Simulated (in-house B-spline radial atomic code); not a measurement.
**Es⁸⁴⁺: excited configurations**

Aim: the energies of several excited configurations of Es⁸⁴⁺ above a reference configuration, each from its own self-consistent run.

The numbers are computed with in-house B-spline radial atomic code version 1 (Dirac-Hartree-Fock, average of configuration, Fermi nucleus, basis-set limit), except any that are marked as measured or tabulated.

**1. What is computed**

```
element       : einsteinium (Z = 99)
charge        : +84
electrons     : 15
configuration : [Ne] 3s2 3p3
Hamiltonian   : Dirac-Coulomb
nucleus       : Fermi, rms radius 5.850 fm
```

The outer shells:

[Ne] 3s2 3p3
```
[Ne] core
3s [↑↓]
3p [↑ ][↑ ][↑ ]
```

The boxes draw the filling by Hund's rule, which heavy ions in jj coupling don't follow; these runs average over all states of the configuration.

The run's settings:

```ini
Z = 99
electrons = 15.0
configuration = [Ne] 3s2 3p3
hamiltonian = dirac
method = hf
spin_polarised = False
nucleus = fermi
rms_radius = 5.850476623640732
mass_number = 252
atomic_mass = 252.082979173
speed_of_light = 137.035999084
```

The reference is known from an earlier run: -24117.795346 hartree in all. Up to eight levels, counted from the top:

| orbital | occupation | energy (eV) | <r> (bohr) |
| --- | --- | --- | --- |
| 1s1/2 | 2 | -147847.5 | 0.01219 |
| 2s1/2 | 2 | -35009.3 | 0.04978 |
| 2p1/2 | 2 | -34176.2 | 0.03989 |
| 2p3/2 | 4 | -28501.9 | 0.05073 |
| 3s1/2 | 2 | -13966.6 | 0.1237 |
| 3p1/2 | 1 | -13673.5 | 0.1148 |
| 3p3/2 | 2 | -12134.4 | 0.1311 |

**2. [Ne] 3s2 3p2 5g1**

Changes to the settings of step 1:

```diff
@@ -2,3 +2,3 @@
 electrons = 15.0
-configuration = [Ne] 3s2 3p3
+configuration = [Ne] 3s2 3p2 5g1
 hamiltonian = dirac
```

The program writes no log. Results of the run, from its result record (rounded, main fields):

```text
{
  "status": "converged",
  "iterations": 7,
  "energy [hartree]": {"total": -23798.5018702, "kinetic": 32462.0492994, "nuclear": -57742.2776834, "coulomb": 1706.46629088, "exact_exchange": -224.739777051},
  "breit [hartree]": {"gaunt": 41.80928, "retardation": -3.634002, "frequency_dependence": -1.192187},
  "qed [hartree]": {"self_energy": 45.96361, "uehling": -13.07305, "wichmann_kroll": 0.7508949},
  "recoil [hartree]": 0.03572797,
  "total_with_corrections [hartree]": -23727.8415984,
  "orbitals [hartree, bohr; first row names the columns]": [
    ["name", "occ", "eps", "<r>"],
    ["1s1/2", 2.0, -5440.8283, 0.012193],
    ["2s1/2", 2.0, -1292.2941, 0.049741],
    ["2p1/2", 2.0, -1261.9656, 0.039852],
    ["2p3/2", 4.0, -1053.0295, 0.050678],
    ["3s1/2", 2.0, -516.27021, 0.12333],
    ["3p1/2", 0.66667, -506.17898, 0.11441],
    ["3p3/2", 1.3333, -449.26824, 0.13062],
    ["5g7/2", 0.44444, -145.78101, 0.31836],
    ["5g9/2", 0.55556, -145.20986, 0.3205]
  ],
  "sum_r [bohr^k]": {"-1": 583.5221, "1": 1.222915, "2": 0.2062306},
  "energy_minus_base [hartree]": 319.293476,
  "energy_minus_base_with_corrections [hartree]": 318.436947
}
```

Run time: 0.37 s. Hardware: 1 thread, shared host.

energy_minus_base is the energy less that of the reference run.

**3. [Ne] 3s2 3p2 4p1**

Changes to the settings of step 2:

```diff
@@ -2,3 +2,3 @@
 electrons = 15.0
-configuration = [Ne] 3s2 3p2 5g1
+configuration = [Ne] 3s2 3p2 4p1
 hamiltonian = dirac
```

Result record:

```text
{
  "status": "converged",
  "iterations": 7,
  "energy [hartree]": {"total": -23905.2331829, "kinetic": 32605.8051202, "nuclear": -58017.2541332, "coulomb": 1731.94341854, "exact_exchange": -225.727588455},
  "breit [hartree]": {"gaunt": 42.17706, "retardation": -3.697303, "frequency_dependence": -1.209591},
  "qed [hartree]": {"self_energy": 46.01457, "uehling": -13.07834, "wichmann_kroll": 0.7513194},
  "recoil [hartree]": 0.03560321,
  "total_with_corrections [hartree]": -23834.2398645,
  "orbitals [hartree, bohr; first row names the columns]": [
    ["name", "occ", "eps", "<r>"],
    ["1s1/2", 2.0, -5438.2698, 0.012193],
    ["2s1/2", 2.0, -1290.4293, 0.049755],
    ["2p1/2", 2.0, -1259.9816, 0.039864],
    ["2p3/2", 4.0, -1051.204, 0.050696],
    ["3s1/2", 2.0, -515.1586, 0.12342],
    ["3p1/2", 0.66667, -505.02912, 0.11435],
    ["3p3/2", 1.3333, -448.22988, 0.13056],
    ["4p1/2", 0.33333, -267.15215, 0.22614],
    ["4p3/2", 0.66667, -244.71927, 0.24839]
  ],
  "sum_r [bohr^k]": {"-1": 586.2997, "1": 1.144545, "2": 0.1609668},
  "energy_minus_base [hartree]": 212.562163,
  "energy_minus_base_with_corrections [hartree]": 212.03868
}
```

Run time: 0.24 s. Hardware: 1 thread, shared host.

**4. [Ne] 3s1 3p3 4p1**

Changes to the settings of step 3:

```diff
@@ -2,3 +2,3 @@
 electrons = 15.0
-configuration = [Ne] 3s2 3p2 4p1
+configuration = [Ne] 3s1 3p3 4p1
 hamiltonian = dirac
```

Result record:

```text
{
  "status": "converged",
  "iterations": 7,
  "energy [hartree]": {"total": -23856.7962889, "kinetic": 32437.1845011, "nuclear": -57800.6034381, "coulomb": 1727.05543105, "exact_exchange": -220.432782894},
  "breit [hartree]": {"gaunt": 42.30825, "retardation": -3.744274, "frequency_dependence": -1.266273},
  "qed [hartree]": {"self_energy": 45.32806, "uehling": -12.85611, "wichmann_kroll": 0.7397538},
  "recoil [hartree]": 0.0348981,
  "total_with_corrections [hartree]": -23786.2519842,
  "orbitals [hartree, bohr; first row names the columns]": [
    ["name", "occ", "eps", "<r>"],
    ["1s1/2", 2.0, -5438.1913, 0.012194],
    ["2s1/2", 2.0, -1290.1162, 0.049794],
    ["2p1/2", 2.0, -1260.063, 0.039863],
    ["2p3/2", 4.0, -1051.262, 0.050695],
    ["3s1/2", 1.0, -515.97346, 0.12336],
    ["3p1/2", 1.0, -504.65972, 0.11443],
    ["3p3/2", 2.0, -447.7574, 0.13073],
    ["4p1/2", 0.33333, -267.21069, 0.22599],
    ["4p3/2", 0.66667, -244.74964, 0.24819]
  ],
  "sum_r [bohr^k]": {"-1": 584.1062, "1": 1.146521, "2": 0.1617865},
  "energy_minus_base [hartree]": 260.999057,
  "energy_minus_base_with_corrections [hartree]": 260.026561
}
```

Wall time 0.26 s (1 thread, shared host).

**5. Configuration [Ne] 3s2 3p2 5p1**

Changes to the settings of step 4:

```diff
@@ -2,3 +2,3 @@
 electrons = 15.0
-configuration = [Ne] 3s1 3p3 4p1
+configuration = [Ne] 3s2 3p2 5p1
 hamiltonian = dirac
```

Result record:

```text
{
  "status": "converged",
  "iterations": 7,
  "energy [hartree]": {"total": -23811.1489043, "kinetic": 32493.3317666, "nuclear": -57785.3520209, "coulomb": 1706.00424973, "exact_exchange": -225.132899724},
  "breit [hartree]": {"gaunt": 41.98892, "retardation": -3.665588, "frequency_dependence": -1.20083},
  "qed [hartree]": {"self_energy": 45.98934, "uehling": -13.0758, "wichmann_kroll": 0.7511131},
  "recoil [hartree]": 0.03558555,
  "total_with_corrections [hartree]": -23740.3261608,
  "orbitals [hartree, bohr; first row names the columns]": [
    ["name", "occ", "eps", "<r>"],
    ["1s1/2", 2.0, -5440.5038, 0.012193],
    ["2s1/2", 2.0, -1292.3098, 0.049748],
    ["2p1/2", 2.0, -1261.9211, 0.039858],
    ["2p3/2", 4.0, -1053.0633, 0.050686],
    ["3s1/2", 2.0, -516.62215, 0.12336],
    ["3p1/2", 0.66667, -506.51163, 0.11441],
    ["3p3/2", 1.3333, -449.64342, 0.13062],
    ["5p1/2", 0.33333, -165.52394, 0.37228],
    ["5p3/2", 0.66667, -154.40532, 0.40019]
  ],
  "sum_r [bohr^k]": {"-1": 583.9572, "1": 1.294384, "2": 0.2674664},
  "energy_minus_base [hartree]": 306.646442,
  "energy_minus_base_with_corrections [hartree]": 305.952384
}
```

Wall time 0.25 s (1 thread, shared host).

**6. Run with [He] 2s2 2p5 3s2 3p3 7s1**

Changes to the settings of step 5:

```diff
@@ -2,3 +2,3 @@
 electrons = 15.0
-configuration = [Ne] 3s2 3p2 5p1
+configuration = [He] 2s2 2p5 3s2 3p3 7s1
 hamiltonian = dirac
```

Result record:

```text
{
  "status": "converged",
  "iterations": 7,
  "energy [hartree]": {"total": -23083.4252567, "kinetic": 31601.006921, "nuclear": -56043.7549842, "coulomb": 1563.07767723, "exact_exchange": -203.754870762},
  "breit [hartree]": {"gaunt": 39.143, "retardation": -3.366018, "frequency_dependence": -1.053663},
  "qed [hartree]": {"self_energy": 45.79422, "uehling": -13.06638, "wichmann_kroll": 0.7497534},
  "recoil [hartree]": 0.03561458,
  "total_with_corrections [hartree]": -23015.1887231,
  "orbitals [hartree, bohr; first row names the columns]": [
    ["name", "occ", "eps", "<r>"],
    ["1s1/2", 2.0, -5456.8996, 0.012188],
    ["2s1/2", 2.0, -1301.2845, 0.049613],
    ["2p1/2", 1.6667, -1273.4803, 0.039683],
    ["2p3/2", 3.3333, -1063.2591, 0.050431],
    ["3s1/2", 2.0, -520.88995, 0.12283],
    ["3p1/2", 1.0, -510.71247, 0.1139],
    ["3p3/2", 2.0, -453.15819, 0.1301],
    ["7s1/2", 1.0, -82.261195, 0.77364]
  ],
  "sum_r [bohr^k]": {"-1": 566.3655, "1": 1.751251, "2": 0.7782907},
  "energy_minus_base [hartree]": 1034.37009,
  "energy_minus_base_with_corrections [hartree]": 1031.08982
}
```

Wall time 0.27 s (1 thread, shared host).

**7. The excitation energies**

| net move | configuration | energy above the reference (eV) | with Breit, QED, recoil (eV) | largest <r> (bohr) |
| --- | --- | --- | --- | --- |
| 3p → 4p | [Ne] 3s2 3p2 4p1 | 5784.11 | 5769.87 | 0.248 |
| 3s → 4p | [Ne] 3s1 3p3 4p1 | 7102.15 | 7075.68 | 0.248 |
| 3p → 5p | [Ne] 3s2 3p2 5p1 | 8344.27 | 8325.39 | 0.400 |
| 3p → 5g | [Ne] 3s2 3p2 5g1 | 8688.42 | 8665.11 | 0.320 |
| 2p → 7s | [He] 2s2 2p5 3s2 3p3 7s1 | 28146.6 | 28057.4 | 0.774 |

Quantum defects of the promoted electron, δ = n − ζ/√(−2ε) with ζ = 85 and ε its orbital energy in hartree:

| promotion | δ |
| --- | --- |
| 3p → 4p | 0.215 |
| 3s → 4p | 0.216 |
| 3p → 5p | 0.220 |
| 3p → 5g | 0.017 |
| 2p → 7s | 0.373 |

**Reading.** At the bottom stands 3p → 4p (5784.11 eV), at the top 2p → 7s (28146.6 eV). Koopmans' estimate of the ionisation threshold is 12134.4 eV; 1 configuration exceeds it by over 2 % and could autoionise. Of those tabulated, the defect is largest for 7s (0.37) and least for 5g (0.02); at this charge much of the defect is relativistic. Two partly filled shells share a symmetry and can mix in the average, which may lower the energy, for: 3p → 4p; 3s → 4p; 3p → 5p; 2p → 7s. These are averages over configurations, without correlation, not spectroscopic levels.
